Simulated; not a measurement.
# Cu2IBr under changes of volume

One of the cells (21.437 Å³/atom); the others are scaled copies at fixed shape and fractional positions:

```
I Br Cu
1.0
     1.96853    1.13653    6.38762
    -1.96853    1.13653    6.38762
     0.00000   -2.27306    6.38762
I Br Cu
1 1 2
Cartesian
  0.0000 0.0000 0.0000
  0.0000 0.0000 9.5814
  0.0000 0.0000 4.7721
  0.0000 0.0000 14.3907
```

The cell comes from a database or a generator and needn't be the stable form of this composition.

```yaml
Program: an electronic-structure code
Functional: PBE
Potentials_or_basis: built-in PAW
Cutoff: "420 eV (not typed: the program's choice for these potentials)"
k_mesh: 8 × 8 × 8
Occupations: fermi-dirac, width 0.05 eV
Spin: no spin polarisation
```

| volume (Å³/atom) | energy over the lowest point (meV/atom) | pressure (GPa) | largest force (eV/Å) |
| --- | --- | --- | --- |
| 20.150 | 21.04 | 4.5 | 0.096 |
| 20.579 | ? | ? | ? |
| 21.008 | 4.21 | 1.9 | 0.050 |
| 21.437 | 0.72 | 0.8 | 0.030 |
| 21.865 | 0.00 | -0.2 | 0.012 |
| 22.294 | 1.73 | -1.1 | 0.004 |
| 22.723 | 5.64 | -1.8 | 0.018 |

Task: What does the run at 20.579 Å³/atom give?

Result: Energy over the lowest point 10.85 meV/atom; pressure 3.1 GPa; largest force 0.072 eV/Å.

Worked out: A Birch-Murnaghan fit of order 3 (a polynomial in V^(-2/3)) to the other rows has its minimum at 21.77 Å³/atom with B0 = V·E''(V) = 48 GPa and B' = 5.2 at fixed shape and positions, which overstates the stiffness. It gives 10.85 meV/atom at 20.579 Å³/atom, against the run's 10.85, and -dE/dV = 3.1 GPa, against 3.1.

Energies are extrapolated to zero smearing.

Caveats: the run has no spin polarisation.

Run times: 7 timed runs behind this (PBE single point; inputs of 4 atoms) took 9.2 to 16 s of wall time each (median 9.4 s), on 2 threads of Intel Xeon at 2.5 GHz (Skylake/Cascade Lake). Launch command: `dft run input.yaml --threads 2 --pin off --max-ram 5120MiB --backend cpu --events-out ev --progress --plain --runs-dir out`. The hosts were shared, so the times are rough. The program was a development build.
